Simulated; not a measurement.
# KCSN: a single-point run

The task is a single point on KCSN that gives the gradients at the nuclei.

Program: an electronic-structure code. Level of theory: Kohn-Sham DFT, with the functional, basis and potentials that each input names. These are calculated values, not measurements.

### 1 The starting structure

The structure is orthorhombic, space group Pbcm (No. 57). The conventional cell has a = 6.516 Å, b = 11.139 Å, c = 6.480 Å, α = 90.00°, β = 90.00°, γ = 90.00°. K (site symmetry m) is surrounded by 1 N at 2.72 Å. C (site symmetry m) has 1 N at 1.19 Å as nearest neighbours. S (site symmetry m) has 1 C at 1.65 Å as nearest neighbours. N (site symmetry m) is surrounded by 1 C at 1.19 Å.

As a file:

```xyz
16
Lattice="6.5156 0.0000 0.0000 0.0000 11.1390 0.0000 0.0000 0.0000 6.4798" Properties=species:S:1:pos:R:3 pbc="T T T"
K     5.0314    9.8792    1.6200
K     1.4842    4.3097    1.6200
K     5.0314    6.8293    4.8599
K     1.4842    1.2598    4.8599
C     1.6390   10.9759    1.6200
C     4.8765    5.4064    1.6200
C     1.6390    5.7326    4.8599
C     4.8765    0.1631    4.8599
S     5.8670    6.7294    1.6200
S     0.6486    1.1599    1.6200
S     5.8670    9.9791    4.8599
S     0.6486    4.4096    4.8599
N     2.3090    9.9953    1.6200
N     4.2066    4.4258    1.6200
N     2.3090    6.7132    4.8599
N     4.2066    1.1437    4.8599
```

### 2 Input and run

The input, input.yaml:

```yaml
crystal:
  lattice:
    - [6.515581, 0.0, 0.0]
    - [0.0, 11.139016, 0.0]
    - [0.0, 0.0, 6.479805]
  atoms:
    - { symbol: K, position: [0.772203, 0.886903, 0.25] }
    - { symbol: K, position: [0.227797, 0.386903, 0.25] }
    - { symbol: K, position: [0.772203, 0.613097, 0.75] }
    - { symbol: K, position: [0.227797, 0.113097, 0.75] }
    - { symbol: C, position: [0.251557, 0.985355, 0.25] }
    - { symbol: C, position: [0.748443, 0.485355, 0.25] }
    - { symbol: C, position: [0.251557, 0.514645, 0.75] }
    - { symbol: C, position: [0.748443, 0.014645, 0.75] }
    - { symbol: S, position: [0.900461, 0.604132, 0.25] }
    - { symbol: S, position: [0.099539, 0.104132, 0.25] }
    - { symbol: S, position: [0.900461, 0.895868, 0.75] }
    - { symbol: S, position: [0.099539, 0.395868, 0.75] }
    - { symbol: "N", position: [0.354385, 0.897326, 0.25] }
    - { symbol: "N", position: [0.645615, 0.397326, 0.25] }
    - { symbol: "N", position: [0.354385, 0.602674, 0.75] }
    - { symbol: "N", position: [0.645615, 0.102674, 0.75] }
kpoints:
  mp_grid: { grid: [5, 3, 5] }
scf:
  occupations: { method: fermi_dirac, width: 0.02 }
  mixing: { algorithm: msr1, beta: 0.2 }
hamiltonian:
  xc: pbe
  pseudopotentials: { kind: nc }
output:
  forces: true
  stress: true
  populations: true
  efg:
    quadrupole_moments_barn: { K: 0.0603, S: -0.0694, "N": 0.02044 }
    contact_densities: true
```

The run is started by

```sh
dft run input.yaml --threads 1 --pin off --max-ram 2560MiB --backend cpu --events-out ev --progress --plain --runs-dir out
```

Output:

```text
Error: output.efg without hamiltonian.pseudopotentials.kind: paw|paw_fr|all_electron or hamiltonian.pseudopotentials.kind: all_electron — the all-electron EFG reconstruction needs the PAW one-centre densities; drop the efg request, or set kind: paw (paw_fr under spin-orbit coupling) (under a functional that reads the kinetic-energy density, kind: paw is refused in some combinations and carries risks of its own in the rest: see hamiltonian.xc for the refusals and hamiltonian.pseudopotentials.kind for the risks, both in the input reference; kind: paw is refused beside gw.static_remainder)
```

Wall time 0.01 s (1 thread of Arm Neoverse V1, shared host); peak memory 0.07 GiB.

### 3 Reading the log

Nothing was computed: the input was turned down at the start. Its message: «output.efg without hamiltonian.pseudopotentials.kind: paw|paw_fr|all_electron or hamiltonian.pseudopotentials.kind: all_electron — the all-electron EFG reconstruction needs the PAW one-centre densities; drop the efg request ...»


Remedy: leave the request out or change the method.

### 4 What came out

```
quantity                            value
  ending                          refused
   cause  not implemented for this set-up
```

What this shows: The run has to be repeated with the input mended.
